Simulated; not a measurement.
# C2H4ClIn: a spread of methods and bases

How do the results and run time of C2H4ClIn respond when the settings are drawn wide?

Computed with an electronic-structure code, Gaussian basis. Level: the settings change from run to run.

## (1) The geometry

An earlier PBE0-D4 in a triple-zeta def2 set relaxation fixed the geometry. In takes a core potential in def2 sets; no spin-orbit term is included.

8 atoms, charge 0, spin multiplicity 1.

Atoms are counted from 1 here; the program's logs count them from 0.

Bond lengths: Cl1–C2 1.725 Å, C2–C3 1.326 Å, C2–H5 1.082 Å, C3–H6 1.084 Å, C3–H7 1.081 Å, In4–H8 1.854 Å. Angles: Cl1–C2–C3 122.3°, Cl1–C2–H5 113.3°, C3–C2–H5 124.4°, C2–C3–H6 119.3°, C2–C3–H7 122.2°, H6–C3–H7 118.5°.

## (2) HF/ANO-RCC-VTZP

File in.yaml:

```yaml
crystal:
  periodic: [false, false, false]
  atoms:
    - {symbol: Cl, position_ang: [-1.997482, 0.584789, -0.349942]}
    - {symbol: C, position_ang: [-0.302512, 0.761119, -0.615582]}
    - {symbol: C, position_ang: [0.579777, 0.690750, 0.372101]}
    - {symbol: In, position_ang: [-0.108400, -2.273086, -0.598765]}
    - {symbol: H, position_ang: [-0.048652, 0.946175, -1.651229]}
    - {symbol: H, position_ang: [1.633900, 0.811891, 0.151153]}
    - {symbol: H, position_ang: [0.284831, 0.513423, 1.397306]}
    - {symbol: H, position_ang: [0.050638, -2.092262, 1.239258]}
basis:
  gaussian: {orbitals: ANO-RCC-VTZP}
hamiltonian: {xc: {name: HF}}
output: {forces: true}
```

Started as:

```
$ dft run in.yaml --threads 2 --pin off --events-out ev --progress --plain --max-ram 4352MiB
```

Log:

```text
Functional definition: HF
  name "HF"
  cite "Fock, Z. Phys. 61, 126 (1930) doi:10.1007/BF01340294"
  parent pbe
  exchange = exact_x
  correlation = 0
1456 factors; integrals over basis functions are off by at most 1.0e-3 eV
mean field evaluation 1: about -174618.9715 eV, gradient 2.6e1 eV
mean field evaluation 2: about -174619.0311 eV, gradient 2.6e1 eV
mean field evaluation 4: about -174621.2301 eV, gradient 3.3e0 eV
mean field evaluation 8: about -174621.2892 eV, gradient 3.7e-1 eV
mean field evaluation 16: about -174611.9703 eV, gradient 1.9e1 eV
mean field -174621.29021902 eV, -6417.2140529872 hartree, gradient 1.4e-5 eV, S^2 0.000000; 0 other end points of the search recorded, 0 dependent functions left out
the calculation of the forces begins
reference -174621.29021902 eV, -6417.2140529872 hartree; 41, 41 occupied and 177, 177 virtual orbitals, 1456 factors
Total energy: -174621.29021902 eV, -6417.2140529872 hartree
Relativity: scalar
Atom 0 at    -1.997482     0.584789    -0.349942 Å, force    -0.261242     0.054820     0.043500 eV/Å
Atom 1 at    -0.302512     0.761119    -0.615582 Å, force     0.855167     0.278509     0.201980 eV/Å
Atom 2 at     0.579777     0.690750     0.372101 Å, force    -0.288079     0.170447    -0.374108 eV/Å
Atom 3 at    -0.108400    -2.273086    -0.598765 Å, force     0.058316    -0.396223     0.056316 eV/Å
Atom 4 at    -0.048652     0.946175    -1.651229 Å, force    -0.068397    -0.078050     0.486857 eV/Å
Atom 5 at     1.633900     0.811891     0.151153 Å, force    -0.393392    -0.036885     0.083934 eV/Å
Atom 6 at     0.284831     0.513423     1.397306 Å, force     0.128474     0.089818    -0.425148 eV/Å
Atom 7 at     0.050638    -2.092262     1.239258 Å, force    -0.030846    -0.082436    -0.073331 eV/Å
Dipole moment:     0.281412     0.320281    -0.064983 e Å
```

Run time: 39 s. Hardware: 2 threads of Arm Neoverse V1, shared host; peak memory 0.76 GiB.

Largest force 0.922 eV/Å, dipole 2.07 D.

## (3) wB97M-V/def2-TZVPP

Options: unrestricted orbitals, high accuracy.

in.yaml, as its differences from that of step 2:

```diff
@@ -12,4 +12,6 @@
 basis:
-  gaussian: {orbitals: ANO-RCC-VTZP}
-hamiltonian: {xc: {name: HF}}
+  gaussian: {orbitals: def2-TZVPP}
+magnetization: {spin_polarized: true, initial_magnetization: 0}
+hamiltonian: {xc: {name: wB97M-V}}
+accuracy: high
 output: {forces: true}
```

Launched as before.

Log (excerpt; [...] marks lines left out):

```text
Functional definition: wB97M-V
  name "wB97M-V"
  cite "Mardirossian & Head-Gordon, J. Chem. Phys. 144, 214110 (2016) doi:10.1063/1.4952647"
  cite "Becke, J. Chem. Phys. 107, 8554 (1997) doi:10.1063/1.475007"
  cite "Vydrov & Van Voorhis, J. Chem. Phys. 133, 244103 (2010) doi:10.1063/1.3521275"
  # Of w^i u^j: cxij and so on, Table III.
[...]
  gx(w, u) = 1 - cx + cx01*u + cx10*w
  gss(w, u) = css00 + css04*u^4 + css10*w + css20*w^2 + css43*w^4*u^3
  gos(w, u) = cos00 + cos10*w + (cos20 + cos21*u)*w^2 + (cos60 + cos61*u)*w^6
[...]
      + integral(e_c_pw_mod_opposite_spin*gos(b97_w_opposite, b97_u_opposite)) + vv10(b, c)
3772 factors; integrals over basis functions are off by at most 7.0e-9 eV
545 factors; integrals over basis functions are off by at most 2.0e-9 eV
[...]
mean field -19832.57964250 eV, -728.8338588566 hartree, gradient 9.5e-8 eV, S^2 0.000000; 0 other end points of the search recorded, 0 dependent functions left out
[...]
reference -19832.57964758 eV, -728.8338590432 hartree; 27, 27 occupied and 183, 183 virtual orbitals, 3772 factors
Total energy: -19832.57964758 eV, -728.8338590432 hartree
Atom 0 at    -1.997482     0.584789    -0.349942 Å, force    -0.205021    -0.061009     0.055427 eV/Å
Atom 1 at    -0.302512     0.761119    -0.615582 Å, force     0.314763     0.112959    -0.008960 eV/Å
Atom 2 at     0.579777     0.690750     0.372101 Å, force    -0.012190     0.014404    -0.072568 eV/Å
Atom 3 at    -0.108400    -2.273086    -0.598765 Å, force     0.003028    -0.032058     0.120772 eV/Å
Atom 4 at    -0.048652     0.946175    -1.651229 Å, force     0.005299    -0.022855     0.096501 eV/Å
Atom 5 at     1.633900     0.811891     0.151153 Å, force    -0.082226    -0.005769     0.011596 eV/Å
Atom 6 at     0.284831     0.513423     1.397306 Å, force     0.000997     0.016220    -0.083332 eV/Å
Atom 7 at     0.050638    -2.092262     1.239258 Å, force    -0.024650    -0.021892    -0.119436 eV/Å
Dipole moment:     0.235005     0.255039    -0.132403 e Å
```

It took 3.5 min on 2 threads of Arm Neoverse V1, shared host; peak memory 2.5 GiB.

Largest force 0.335 eV/Å, dipole 1.78 D, ⟨S²⟩ 0.000.

## (4) PBE/def2-TZVPP

Set apart from the defaults: atoms shaken by 0.15 Å, high accuracy.

File in.yaml:

```yaml
crystal:
  periodic: [false, false, false]
  atoms:
    - {symbol: Cl, position_ang: [-2.030121, 0.432639, -0.193556]}
    - {symbol: C, position_ang: [-0.207068, 0.691841, -0.763560]}
    - {symbol: C, position_ang: [0.480852, 0.633462, 0.522427]}
    - {symbol: In, position_ang: [-0.475184, -2.298903, -0.509422]}
    - {symbol: H, position_ang: [0.017488, 1.040177, -1.782703]}
    - {symbol: H, position_ang: [1.576095, 0.788798, 0.219888]}
    - {symbol: H, position_ang: [0.324551, 0.302257, 1.640062]}
    - {symbol: H, position_ang: [-0.010602, -1.869001, 1.393609]}
basis:
  gaussian: {orbitals: def2-TZVPP}
hamiltonian: {xc: {name: PBE}}
accuracy: high
output: {forces: true}
```

Launched as before.

Log (excerpt; [...] marks lines left out):

```text
Functional definition: PBE
  name "PBE"
  cite "Perdew, Burke & Ernzerhof, Phys. Rev. Lett. 77, 3865 (1996) doi:10.1103/PhysRevLett.77.3865"
  parent pbe
[...]
3825 factors; integrals over basis functions are off by at most 7.1e-9 eV
[...]
mean field -19826.35299526 eV, -728.6050337912 hartree, gradient 9.4e-8 eV, S^2 0.000000; 0 other end points of the search recorded, 0 dependent functions left out
[...]
reference -19826.35299978 eV, -728.6050339573 hartree; 27, 27 occupied and 183, 183 virtual orbitals, 3825 factors
Total energy: -19826.35299978 eV, -728.6050339573 hartree
Atom 0 at    -2.030121     0.432639    -0.193556 Å, force     0.822457     0.263674    -1.495777 eV/Å
Atom 1 at    -0.207068     0.691841    -0.763560 Å, force    -1.051988    -0.949450     6.427818 eV/Å
Atom 2 at     0.480852     0.633462     0.522427 Å, force     1.640734     0.080067    -3.896728 eV/Å
Atom 3 at    -0.475184    -2.298903    -0.509422 Å, force     0.199905     0.410781     0.576869 eV/Å
Atom 4 at     0.017488     1.040177    -1.782703 Å, force    -0.085682    -0.181385     0.563044 eV/Å
Atom 5 at     1.576095     0.788798     0.219888 Å, force    -0.851386    -0.127376     0.987171 eV/Å
Atom 6 at     0.324551     0.302257     1.640062 Å, force    -0.546951     0.668265    -2.584531 eV/Å
Atom 7 at    -0.010602    -1.869001     1.393609 Å, force    -0.127090    -0.164576    -0.577866 eV/Å
Dipole moment:     0.284071     0.102329    -0.259358 e Å
```

Wall time 27 s (2 threads of Arm Neoverse V1, shared host); peak memory 1.1 GiB.

Largest force 6.582 eV/Å, dipole 1.91 D.

## (5) wB97M-V/def2-SVPD

Options: multiplicity 3, restricted open-shell orbitals.

File in.yaml:

```yaml
crystal:
  periodic: [false, false, false]
  atoms:
    - {symbol: Cl, position_ang: [-1.997482, 0.584789, -0.349942]}
    - {symbol: C, position_ang: [-0.302512, 0.761119, -0.615582]}
    - {symbol: C, position_ang: [0.579777, 0.690750, 0.372101]}
    - {symbol: In, position_ang: [-0.108400, -2.273086, -0.598765]}
    - {symbol: H, position_ang: [-0.048652, 0.946175, -1.651229]}
    - {symbol: H, position_ang: [1.633900, 0.811891, 0.151153]}
    - {symbol: H, position_ang: [0.284831, 0.513423, 1.397306]}
    - {symbol: H, position_ang: [0.050638, -2.092262, 1.239258]}
basis:
  gaussian: {orbitals: def2-SVPD}
magnetization: {spin_polarized: false, initial_magnetization: 2}
hamiltonian: {xc: {name: wB97M-V}}
output: {forces: true}
```

The command is unchanged.

Log (excerpt; [...] marks lines left out):

```text
Functional definition: wB97M-V
  name "wB97M-V"
  cite "Mardirossian & Head-Gordon, J. Chem. Phys. 144, 214110 (2016) doi:10.1063/1.4952647"
  cite "Becke, J. Chem. Phys. 107, 8554 (1997) doi:10.1063/1.475007"
  cite "Vydrov & Van Voorhis, J. Chem. Phys. 133, 244103 (2010) doi:10.1063/1.3521275"
  # Of w^i u^j: cxij and so on, Table III.
[...]
  gx(w, u) = 1 - cx + cx01*u + cx10*w
  gss(w, u) = css00 + css04*u^4 + css10*w + css20*w^2 + css43*w^4*u^3
  gos(w, u) = cos00 + cos10*w + (cos20 + cos21*u)*w^2 + (cos60 + cos61*u)*w^6
[...]
      + integral(e_c_pw_mod_opposite_spin*gos(b97_w_opposite, b97_u_opposite)) + vv10(b, c)
1392 factors; integrals over basis functions are off by at most 9.7e-4 eV
464 factors; integrals over basis functions are off by at most 2.0e-5 eV
[...]
mean field -19823.58940958 eV, -728.5034738904 hartree, gradient 1.4e-5 eV, S^2 2.000000; 4 other end points of the search recorded, 0 dependent functions left out
[...]
reference -19823.58946512 eV, -728.5034759315 hartree; 28, 26 occupied and 103, 105 virtual orbitals, 1392 factors
Total energy: -19823.58946512 eV, -728.5034759315 hartree
Atom 0 at    -1.997482     0.584789    -0.349942 Å, force    -0.619854     0.174453     0.062238 eV/Å
Atom 1 at    -0.302512     0.761119    -0.615582 Å, force    -0.056527     0.046741     0.004483 eV/Å
Atom 2 at     0.579777     0.690750     0.372101 Å, force     0.278864    -0.001037    -0.098640 eV/Å
Atom 3 at    -0.108400    -2.273086    -0.598765 Å, force     0.263816    -0.055208     0.863934 eV/Å
Atom 4 at    -0.048652     0.946175    -1.651229 Å, force     0.143277     0.073199    -0.262644 eV/Å
Atom 5 at     1.633900     0.811891     0.151153 Å, force     0.209297     0.021099    -0.040418 eV/Å
Atom 6 at     0.284831     0.513423     1.397306 Å, force    -0.113113    -0.018891     0.256228 eV/Å
Atom 7 at     0.050638    -2.092262     1.239258 Å, force    -0.105760    -0.240355    -0.785182 eV/Å
Dipole moment:     0.186741     0.283427    -0.079883 e Å
```

It took 80 s on 2 threads of Arm Neoverse V1, shared host; peak memory 0.75 GiB.

Largest force 0.905 eV/Å, dipole 1.67 D.

## (6) SVWN5/STO-3G

in.yaml, as its differences from that of step 5:

```diff
@@ -12,5 +12,3 @@
 basis:
-  gaussian: {orbitals: def2-SVPD}
-magnetization: {spin_polarized: false, initial_magnetization: 2}
-hamiltonian: {xc: {name: wB97M-V}}
-output: {forces: true}
+  gaussian: {orbitals: STO-3G}
+hamiltonian: {xc: {name: SVWN5}}
```

The command is unchanged.

Log:

```text
Functional definition: SVWN5
  name "SVWN5"
  cite "Dirac, Proc. Camb. Phil. Soc. 26, 376 (1930) doi:10.1017/S0305004100016108"
  cite "Slater, Phys. Rev. 81, 385 (1951) doi:10.1103/PhysRev.81.385"
  cite "Vosko, Wilk & Nusair, Can. J. Phys. 58, 1200 (1980) doi:10.1139/p80-159"
  exchange = slater_x
  correlation = vwn5_c
653 factors; integrals over basis functions are off by at most 6.3e-5 eV
mean field evaluation 1: about -168973.0111 eV, gradient 1.6e1 eV
mean field evaluation 2: about -168970.0702 eV, gradient 3.3e1 eV
mean field evaluation 4: about -168974.0334 eV, gradient 1.2e0 eV
mean field evaluation 8: about -168973.9640 eV, gradient 2.0e-2 eV
mean field evaluation 16: about -168950.1553 eV, gradient 5.5e1 eV
mean field -168973.96396548 eV, -6209.6786410649 hartree, gradient 3.2e-5 eV, S^2 0.000000; 1 other end points of the search recorded, 0 dependent functions left out
reference -168973.96398879 eV, -6209.6786419216 hartree; 41, 41 occupied and 9, 9 virtual orbitals, 653 factors
Total energy: -168973.96398879 eV, -6209.6786419216 hartree
```

It took 0.8 s on 2 threads of Arm Neoverse V1, shared host.

(Continued in part 2 of 2.)
